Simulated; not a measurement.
**CaTeI3: from a guess to a relaxed structure**

The task: take a trial cell of CaTeI3 to zero force and stress.

Method: DFT PBE, scalar-relativistic, plane waves, PAW.

1 further run of the same task is left out (it didn't finish).

**1. The starting structure**

Symmetry: Pm-3m, No. 221, cubic system. Conventional cell: a = 5.405 Å, b = 5.405 Å, c = 5.405 Å, α = 90.00°, β = 90.00°, γ = 90.00°. Ca (site symmetry m-3m) is surrounded by 12 I at 3.82 Å. Te (site symmetry m-3m) is surrounded by 6 I at 2.70 Å. I (site symmetry 4/mmm) has 2 Te at 2.70 Å and 4 Ca at 3.82 Å and 8 I at 3.82 Å as nearest neighbours.

Structure file:

```
CELL_PARAMETERS angstrom
5.40534 0.00000 0.00000
0.00000 5.40534 0.00000
0.00000 0.00000 5.40534
ATOMIC_POSITIONS crystal
Ca 0.50000 0.50000 0.50000
Te 0.00000 0.00000 0.00000
I 0.00000 0.50000 0.00000
I 0.00000 0.00000 0.50000
I 0.50000 0.00000 0.00000
```

Recipe of the guess: species swapped into a database cell of CeAlO3 (Pm-3m, No. 221), with Ca on the Ce sites, Te on the Al sites and I on the O sites. Lengths come from tabulated atomic sizes and are only a guess.

**2. A first look at the guess**

input.yaml reads:

```yaml
crystal:
  lattice:
    - [5.40533908, 0.0, 0.0]
    - [0.0, 5.40533908, 0.0]
    - [0.0, 0.0, 5.40533908]
  atoms:
    - { symbol: Ca, position: [0.5, 0.5, 0.5] }
    - { symbol: Te, position: [0.0, 0.0, 0.0] }
    - { symbol: I, position: [0.0, 0.5, 0.0] }
    - { symbol: I, position: [0.0, 0.0, 0.5] }
    - { symbol: I, position: [0.5, 0.0, 0.0] }
basis:
  ecutwfc: 420
kpoints:
  mp_grid: { grid: [4, 4, 4] }
hamiltonian:
  xc: pbe
scf:
  occupations: { method: gaussian, width: 0.1 }
  lower_state_search: "off"
output:
  forces: true
  stress: true
  eigenvalues: true
```

Launch:

```
dft run input.yaml --threads 1 --pin off --max-ram 2560MiB --backend cpu --events-out ev --progress --plain --runs-dir out
```

Output (excerpt; [...] marks lines left out):

```text
Warning: RAYON_NUM_THREADS=1 ignored (pool sized by the plan → 1); use --threads N
[...]
Pseudopotentials: kind: paw
Pseudopotential: Ca, paw, valence charge 10, recommended cutoff 420 eV (normal), Ca.paw
Pseudopotential: Te, paw, valence charge 16, recommended cutoff 420 eV (normal), Te.paw
Pseudopotential: I, paw, valence charge 17, recommended cutoff 420 eV (normal), I.paw
Functional definition: PBE
[...]
Crystal: 5 atoms, lattice volume = 157.932 Å³
Basis set: ecut = 420 eV, 3071 PW (Γ), exchange–correlation on 80×80×80 points (8 copies of the dense FFT grid, shifted against one another)
Bands: 47, of which v1, the nominal top of the filled ones, is band 39 counted from 1 (38 counted from 0)
Symmetry: 48 space group operations
[...]
SCF converged after 9 iterations
Free energy (F): -31333.304114 eV
[...]
E sigma→0 (E₀):  -31333.281022 eV
Entropy (-TS):   -0.046183 eV (-9.237 meV/atom)
Fermi energy:    11.369614 eV
[...]
--- Forces (eV/Å), atoms counted from 1 ---
  atom   1  Ca     0.00000000    -0.00000000    -0.00000000
  atom   2  Te    -0.00000000     0.00000000     0.00000000
  atom   3  I      0.00000000    -0.00000000    -0.00000000
  atom   4  I      0.00000000     0.00000000    -0.00000000
  atom   5  I     -0.00000000    -0.00000000     0.00000000
[...]
--- Stress (GPa, compression-positive) ---
       17.902796      -0.000000       0.000000
       -0.000000      17.902796       0.000000
        0.000000       0.000000      17.902796
  P = ⅓ Tr σ = 17.9028 GPa (179.028 kbar)
--- Band table (eV; the first three rows and the last of 10) ---
[...]
```

Wall time 5.7 s (1 thread of Arm Neoverse V1, shared host); peak memory 0.41 GiB.

Read-out: pressure 17.9 GPa, largest force 0.00 eV/Å, gap on this mesh none (metal). A cheap, loose relaxation comes first.

(Continued in part 2 of 3.)
